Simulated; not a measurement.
# SiC (zincblende type): optical response by level

How does SiC (zincblende type) absorb light if electrons and holes don't interact? The runs, in order: HSE06 for the gap; optics with PBE on 10×10×10; optics with r2SCAN on 10×10×10; optics with LDA on 10×10×10; optics with PBE and scissors to the HSE06 gap on 10×10×10.

Method: plane waves, PAW; no local fields, no excitons.

1 further run of the same task is left out (it didn't finish).

## Step 1: The system as given

Symmetry: F-43m, No. 216, cubic system. Conventional cell: a = 4.356 Å, b = 4.356 Å, c = 4.356 Å, α = 90.00°, β = 90.00°, γ = 90.00°. Si (site symmetry -43m) has 4 C at 1.89 Å as nearest neighbours. C (site symmetry -43m) has 4 Si at 1.89 Å as nearest neighbours.

Structure file:

```cif
data_structure
_symmetry_space_group_name_H-M 'P 1'
_symmetry_Int_Tables_number 1
_cell_length_a 3.0802
_cell_length_b 3.0802
_cell_length_c 3.0802
_cell_angle_alpha 60.000
_cell_angle_beta 60.000
_cell_angle_gamma 60.000
_cell_volume 20.66
loop_
_atom_site_label
_atom_site_type_symbol
_atom_site_fract_x
_atom_site_fract_y
_atom_site_fract_z
_atom_site_occupancy
Si1 Si 0.00000 0.00000 0.00000 1
C1 C 0.25000 0.25000 0.25000 1
```

The cell was relaxed beforehand with r2SCAN; those runs aren't shown.

## Step 2: HSE06 levels at special points

File input.yaml:

```yaml
crystal:
  lattice:
    - [0.0, 2.1780523476, 2.1780523476]
    - [2.1780523476, 0.0, 2.1780523476]
    - [2.1780523476, 2.1780523476, 0.0]
  atoms:
    - { symbol: Si, position: [0.0, 0.0, 0.0] }
    - { symbol: C, position: [0.25, 0.25, 0.25] }
kpoints:
  mp_grid: { grid: [6, 6, 6] }
  band_path:
    path:
      - [0.0, 0.0, 0.0]
      - [-0.5, -0.5, 0.0]
      - [-0.375, -0.375, 0.25]
      - [-0.375, 0.0, 0.375]
      - [0.0, 0.0, 0.5]
      - [-0.5, -0.25, 0.25]
      - [0.0, 0.5, 0.5]
    npoints: 1
hamiltonian:
  xc: hse06
scf:
  occupations: { method: fixed }
  n_extra_bands: 4
output:
  forces: true
  stress: true
  eigenvalues: true
  write_density: true
  write_potential: true
  elf: true
  volumetric_format: npy
```

Run with:

```
$ dft run input.yaml --threads 4 --pin off --max-ram 3686MiB --backend cpu --events-out ev --progress --plain --runs-dir out
```

Further steps of the session: Optics, PBE; Optics, r2SCAN; Optics, LDA; Optics, PBE with a scissors shift.

Q: Predict the results of all the runs planned. Wanted: ε∞, PBE; ε∞, r2SCAN; ε∞, LDA; tallest peak of ε₂, PBE; tallest peak of ε₂, r2SCAN; tallest peak of ε₂, LDA; HSE06 direct gap.

The runs gave:

```
                                  quantity            value
                                   ε∞, PBE             7.19
                                ε∞, r2SCAN             6.54
                                   ε∞, LDA             7.29
                ε∞, PBE + 1.18 eV scissors             6.36
                   tallest peak of ε₂, PBE  27.4 at 6.90 eV
                tallest peak of ε₂, r2SCAN  25.0 at 7.50 eV
                   tallest peak of ε₂, LDA  27.8 at 6.80 eV
tallest peak of ε₂, PBE + 1.18 eV scissors  27.4 at 8.05 eV
                          HSE06 direct gap          5.72 eV
```

PBE + 1.18 eV scissors has the widest direct gap (5.72 eV) and LDA the narrowest (4.51 eV); ε∞ is 6.36 and 7.29: a wider gap screens less. Local fields and excitons are left out: both change ε∞, and without excitons the onset lacks its lines.

**Sources of the measured values.**

“Infrared properties of SiC particles”, 1999, arxiv:astro-ph/9903031 quotes, for a bulk crystal of SiC: high-frequency dielectric constant 6.49.

Timing: 5 timed runs behind this (inputs of 2 atoms) took 5.4 to 12 s of wall time each (median 5.4 s), on 4 threads of Arm Neoverse N1. Of these: HSE06 single point, 12 s. The hosts were shared with other jobs. The program was a development build.
